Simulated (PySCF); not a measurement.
# How the numerical set-up moves the result for AsO⁻ (triplet)

The method stays; parts of the set-up, such as the basis or the Hamiltonian, are changed.

Computed with PySCF 2.14.0. Level: each script names its method and basis.

3 further runs of the same task are left out: 3 that didn't finish.

**1. Starting geometry**

AsO⁻ (triplet): 2 atoms, charge -1, spin multiplicity 3.

Bond lengths: As1–O2 1.969 Å.

**2. Base script**

Contents of input.py:

```python
from pyscf import gto, dft

mol = gto.M(
    atom='As 0 0 0; O 0 0 1.969',
    basis='jorge-dzp',
    charge=-1,
    spin=2,
    verbose=4,
)
mf = dft.UKS(mol, xc='revpbe')
mf.kernel()
g = mf.nuc_grad_method()
g.grid_response = True
g.kernel()
mf.dip_moment()
print('orbital energies (hartree):', [e[max(0, n-3):n+3].round(4) for e, n in zip(mf.mo_energy, mol.nelec)])
```

On the command line:

```
OMP_NUM_THREADS=1 python input.py
```

Its log is not repeated here.

Base result: E(SCF) = -2310.800382 Eh, 13 cycles, ⟨S²⟩ = 2.002, gradient on the second atom 0.0651 Eh/bohr.

The bond length is a typed value, not an optimised one. The dipole of an ion depends on the origin. The triplet is typed in the script; nothing here shows that it is the ground state.

**3. Pcseg-1**

Variant 1 changes basis set: jorge-dzp → pcseg-1.

input.py, as its differences from that of step 2:

```diff
@@ -4,3 +4,3 @@
     atom='As 0 0 0; O 0 0 1.969',
-    basis='jorge-dzp',
+    basis='pcseg-1',
     charge=-1,
```

On the command line:

```
OMP_NUM_THREADS=1 python input.py
```

Output:

```text
PySCF version 2.14.0

[INPUT] verbose = 4
[INPUT] num. atoms = 2
[INPUT] num. electrons = 42
[INPUT] charge = -1
[INPUT] spin (= nelec alpha-beta = 2S) = 2
[INPUT] symmetry False subgroup None
[INPUT] Mole.unit = angstrom
[INPUT] Symbol           X                Y                Z      unit          X                Y                Z       unit  Magmom
[INPUT]  1 As     0.000000000000   0.000000000000   0.000000000000 AA    0.000000000000   0.000000000000   0.000000000000 Bohr   0.0
[INPUT]  2 O      0.000000000000   0.000000000000   1.969000000000 AA    0.000000000000   0.000000000000   3.720870739269 Bohr   0.0

nuclear repulsion = 70.9511344250279
number of shells = 6
number of NR pGTOs = 107
number of NR cGTOs = 41
basis = pcseg-1
ecp = {}

******** <class 'pyscf.dft.uks.UKS'> ********
method = UKS
initial guess = minao
damping factor = 0
level_shift factor = 0
DIIS = <class 'pyscf.scf.diis.CDIIS'>
diis_start_cycle = 1
diis_space = 8
diis_damp = 0
SCF conv_tol = 1e-09
SCF conv_tol_grad = None
SCF max_cycles = 50
direct_scf = True
direct_scf_tol = 1e-13
number electrons alpha = 22  beta = 20
XC library pyscf.dft.libxc version 7.0.0
    S. Lehtola, C. Steigemann, M. J.T. Oliveira, and M. A.L. Marques.,  SoftwareX 7, 1–5 (2018)
XC functionals = revpbe
    Y. Zhang and W. Yang.,  Phys. Rev. Lett. 80, 890 (1998)
    J. P. Perdew, K. Burke, and M. Ernzerhof.,  Phys. Rev. Lett. 77, 3865 (1996)
    J. P. Perdew, K. Burke, and M. Ernzerhof.,  Phys. Rev. Lett. 78, 1396 (1997)
radial grids:
    Treutler-Ahlrichs [JCP 102, 346 (1995); DOI:10.1063/1.469408] (M4) radial grids

becke partition: Becke, JCP 88, 2547 (1988); DOI:10.1063/1.454033
pruning grids: <function nwchem_prune>
grids dens level: 3
symmetrized grids: False
atomic radii adjust function: <function treutler_atomic_radii_adjust>
small_rho_cutoff = 0
Set gradient conv threshold to 3.16228e-05
tot grids = 34512
init E= -2309.66497602994
[... the frontier-level lines of each cycle are left out ...]

cycle= 1 E= -2310.3047383863  delta_E= -0.64  |g|= 0.784  |ddm|= 1.25
cycle= 2 E= -2304.76656470488  delta_E= 5.54  |g|= 2.38  |ddm|= 7.92
cycle= 3 E= -2310.57138026464  delta_E= -5.8  |g|= 0.207  |ddm|= 7.98
cycle= 4 E= -2310.49908884261  delta_E= 0.0723  |g|= 0.452  |ddm|= 0.728
cycle= 5 E= -2310.57525664696  delta_E= -0.0762  |g|= 0.269  |ddm|= 0.224
cycle= 6 E= -2310.60693715916  delta_E= -0.0317  |g|= 0.11  |ddm|= 0.128
cycle= 7 E= -2310.61304731874  delta_E= -0.00611  |g|= 0.0147  |ddm|= 0.0824
cycle= 8 E= -2310.61314370193  delta_E= -9.64e-05  |g|= 0.00785  |ddm|= 0.0101
cycle= 9 E= -2310.61317445534  delta_E= -3.08e-05  |g|= 0.000522  |ddm|= 0.00585
cycle= 10 E= -2310.61317459193  delta_E= -1.37e-07  |g|= 3.19e-05  |ddm|= 0.000526
cycle= 11 E= -2310.61317459333  delta_E= -1.41e-09  |g|= 3.7e-05  |ddm|= 0.000113
cycle= 12 E= -2310.61317459408  delta_E= -7.44e-10  |g|= 3.99e-06  |ddm|= 3.97e-05
Extra cycle  E= -2310.61317459382  delta_E= 2.55e-10  |g|= 2.3e-05  |ddm|= 2.12e-05
converged SCF energy = -2310.61317459382  <S^2> = 2.0027992  2S+1 = 3.0018655

******** <class 'pyscf.grad.uks.Gradients'> for <class 'pyscf.dft.uks.UKS'> ********
unit = Eh/Bohr
grid_response = True
--------------- UKS gradients ---------------
         x                y                z
0 As    -0.0000000000     0.0000000000    -0.0663803489
1 O     0.0000000000    -0.0000000000     0.0663803489
----------------------------------------------

WARN: System has nonzero charge -1; the dipole moment is origin-dependent.
Location of origin: [0. 0. 0.]

Dipole moment(X, Y, Z, Debye):  0.00000, -0.00000, -4.71892
orbital energies (hartree): [array([-0.0105,  0.0766,  0.0766,  0.191 ,  0.4284,  0.5338]), array([-0.016 ,  0.0285,  0.0285,  0.1265,  0.1265,  0.2115])]
```

Run time: 4.7 s. Hardware: 1 thread of Intel Xeon Platinum 8488C, shared host.

This run: E(SCF) = -2310.613175 Eh (+5.0942 eV from the base), 12 cycles, ⟨S²⟩ = 2.003, gradient on the second atom 0.0664 Eh/bohr.

**4. Lanl2dz (core potential on)**

Variant 2 changes basis set: jorge-dzp → lanl2dz; core potential: off → on. The core potential changes with it: totals don't compare.

input.py, as its differences from that of step 2:

```diff
@@ -4,3 +4,4 @@
     atom='As 0 0 0; O 0 0 1.969',
-    basis='jorge-dzp',
+    basis='lanl2dz',
+    ecp={'As': 'lanl2dz'},
     charge=-1,
```

On the command line:

```
OMP_NUM_THREADS=1 python input.py
```

Output:

```text
[... 4 set-up lines left out, the same as in an earlier log ...]
[INPUT] num. electrons = 14
[... 8 set-up lines left out, the same as in an earlier log ...]
nuclear repulsion = 10.75017188258
number of shells = 9
number of NR pGTOs = 37
number of NR cGTOs = 17
basis = lanl2dz
ecp = {'As': 'lanl2dz'}
[... 15 set-up lines left out, the same as in an earlier log ...]
number electrons alpha = 8  beta = 6
[... 17 set-up lines left out, the same as in an earlier log ...]
init E= -69.8711250008814
[... the frontier-level lines of each cycle are left out ...]

cycle= 1 E= -80.5958880550352  delta_E= -10.7  |g|= 1.04  |ddm|= 2.39

cycle= 2 E= -74.2708874418226  delta_E= 6.33  |g|= 2.06  |ddm|= 5.79
cycle= 3 E= -80.9816529750675  delta_E= -6.71  |g|= 0.692  |ddm|= 5.73
cycle= 4 E= -81.3100577679456  delta_E= -0.328  |g|= 0.0851  |ddm|= 0.839
cycle= 5 E= -81.3141555430743  delta_E= -0.0041  |g|= 0.0969  |ddm|= 0.266
cycle= 6 E= -81.3155807986654  delta_E= -0.00143  |g|= 0.0846  |ddm|= 0.024
cycle= 7 E= -81.3164212104829  delta_E= -0.00084  |g|= 0.0768  |ddm|= 0.0123
cycle= 8 E= -81.3179510513866  delta_E= -0.00153  |g|= 0.0558  |ddm|= 0.0268
cycle= 9 E= -81.3191733867361  delta_E= -0.00122  |g|= 0.0332  |ddm|= 0.021
cycle= 10 E= -81.3197687573553  delta_E= -0.000595  |g|= 0.00496  |ddm|= 0.0222
cycle= 11 E= -81.3197834238171  delta_E= -1.47e-05  |g|= 0.000697  |ddm|= 0.0054
cycle= 12 E= -81.3197837063518  delta_E= -2.83e-07  |g|= 2.64e-05  |ddm|= 0.000668
cycle= 13 E= -81.3197837072787  delta_E= -9.27e-10  |g|= 1.27e-06  |ddm|= 7.07e-05
Extra cycle  E= -81.3197837072585  delta_E= 2.03e-11  |g|= 6.44e-06  |ddm|= 5.92e-06
converged SCF energy = -81.3197837072585  <S^2> = 2.0024357  2S+1 = 3.0016233

******** <class 'pyscf.grad.uks.Gradients'> for <class 'pyscf.dft.uks.UKS'> ********
unit = Eh/Bohr
grid_response = True
--------------- UKS gradients ---------------
         x                y                z
0 As    -0.0000000000     0.0000000000    -0.0466634599
1 O     0.0000000000    -0.0000000000     0.0466634599
----------------------------------------------

WARN: System has nonzero charge -1; the dipole moment is origin-dependent.
Location of origin: [0. 0. 0.]

Dipole moment(X, Y, Z, Debye):  0.00000,  0.00000, -4.97437
orbital energies (hartree): [array([-0.0144,  0.0766,  0.0766,  0.1869,  0.563 ,  0.563 ]), array([-0.0146,  0.0277,  0.0277,  0.125 ,  0.125 ,  0.2076])]
```

Run time: 1.7 s. Hardware: 1 thread of Intel Xeon Platinum 8488C, shared host.

Result: E(SCF) = -81.319784 Eh, 13 cycles, ⟨S²⟩ = 2.002, gradient on the second atom 0.0467 Eh/bohr.

**5. Cartesian functions on**

Variant 3 changes Cartesian functions: off → on.

input.py, as its differences from that of step 2:

```diff
@@ -7,2 +7,3 @@
     spin=2,
+    cart=True,
     verbose=4,
```

On the command line:

```
OMP_NUM_THREADS=1 python input.py
```

Output:

```text
[... 9 set-up lines left out, the same as in an earlier log ...]
[INPUT] Cartesian GTO integrals (6d 10f)
[... 5 set-up lines left out, the same as in an earlier log ...]
number of shells = 24
number of NR pGTOs = 121
number of NR cGTOs = 64
basis = jorge-dzp
[... 34 set-up lines left out, the same as in an earlier log ...]
init E= -2307.34194497041
[... the frontier-level lines of each cycle are left out ...]

cycle= 1 E= -2310.39010482656  delta_E= -3.05  |g|= 1.51  |ddm|= 1.75

cycle= 2 E= -2304.99033953114  delta_E=  5.4  |g|=  2.4  |ddm|= 22.5
cycle= 3 E= -2309.74898504722  delta_E= -4.76  |g|= 1.36  |ddm|= 22.5
cycle= 4 E= -2310.55571185445  delta_E= -0.807  |g|= 0.623  |ddm|= 0.787
cycle= 5 E= -2310.70658931553  delta_E= -0.151  |g|= 0.455  |ddm|= 1.12
cycle= 6 E= -2310.79367504701  delta_E= -0.0871  |g|= 0.195  |ddm|= 0.277
cycle= 7 E= -2310.81344766981  delta_E= -0.0198  |g|= 0.0477  |ddm|= 0.145
cycle= 8 E= -2310.81358435186  delta_E= -0.000137  |g|= 0.0343  |ddm|= 0.0322
cycle= 9 E= -2310.81418165313  delta_E= -0.000597  |g|= 0.0063  |ddm|= 0.0239
cycle= 10 E= -2310.81420078498  delta_E= -1.91e-05  |g|= 0.00209  |ddm|= 0.00445
cycle= 11 E= -2310.81420284531  delta_E= -2.06e-06  |g|= 0.000448  |ddm|= 0.00135
cycle= 12 E= -2310.81420295273  delta_E= -1.07e-07  |g|= 4.69e-05  |ddm|= 0.000365
cycle= 13 E= -2310.81420295394  delta_E= -1.21e-09  |g|= 5.52e-06  |ddm|= 5.15e-05
cycle= 14 E= -2310.81420295396  delta_E= -1.82e-11  |g|= 1.44e-06  |ddm|= 7.74e-06
Extra cycle  E= -2310.81420295391  delta_E= 4.64e-11  |g|= 9.04e-06  |ddm|= 8.41e-06
converged SCF energy = -2310.81420295391  <S^2> = 2.0021256  2S+1 = 3.0014168

******** <class 'pyscf.grad.uks.Gradients'> for <class 'pyscf.dft.uks.UKS'> ********
unit = Eh/Bohr
grid_response = True
--------------- UKS gradients ---------------
         x                y                z
0 As    -0.0000000000    -0.0000000000    -0.0651526430
1 O     0.0000000000     0.0000000000     0.0651526430
----------------------------------------------

WARN: System has nonzero charge -1; the dipole moment is origin-dependent.
Location of origin: [0. 0. 0.]

Dipole moment(X, Y, Z, Debye):  0.00000,  0.00000, -5.11909
orbital energies (hartree): [array([-0.0019,  0.087 ,  0.087 ,  0.2022,  0.4717,  0.7064]), array([-0.0073,  0.0394,  0.0394,  0.1366,  0.1366,  0.2244])]
```

Run time: 5.4 s. Hardware: 1 thread of Intel Xeon Platinum 8488C, shared host; peak memory 0.32 GiB.

This run: E(SCF) = -2310.814203 Eh (-0.3761 eV from the base), 14 cycles, ⟨S²⟩ = 2.002, gradient on the second atom 0.0652 Eh/bohr.

**6. Comparison**

| run | E(SCF) (hartree) | from base (eV) | cycles | gap, α spin (eV) | functions |
| --- | --- | --- | --- | --- | --- |
| base | -2310.800382 | 0 | 13 | 3.16 | 58 |
| pcseg-1 | -2310.613175 | +5.0942 | 12 | 3.11 | 41 |
| lanl2dz (core potential on) | -81.319784 | not comparable | 13 | 3.00 | 17 |
| Cartesian functions on | -2310.814203 | -0.3761 | 14 | 3.13 | 64 |

Wall time on 1 thread of Intel Xeon Platinum 8488C, shared host, start-up included: base 5.1 s; pcseg-1 4.7 s; lanl2dz (core potential on) 1.7 s; Cartesian functions on 5.4 s.

What this shows: The highest filled level of this anion is positive: the basis lacks diffuse functions or the electron is not bound, so these numbers hang on the basis. The largest comparable shift of the SCF energy, +5.094 eV, comes with the run “pcseg-1”. pcseg-1 (41 functions) gives an energy 5.09 eV higher than jorge-dzp (58).
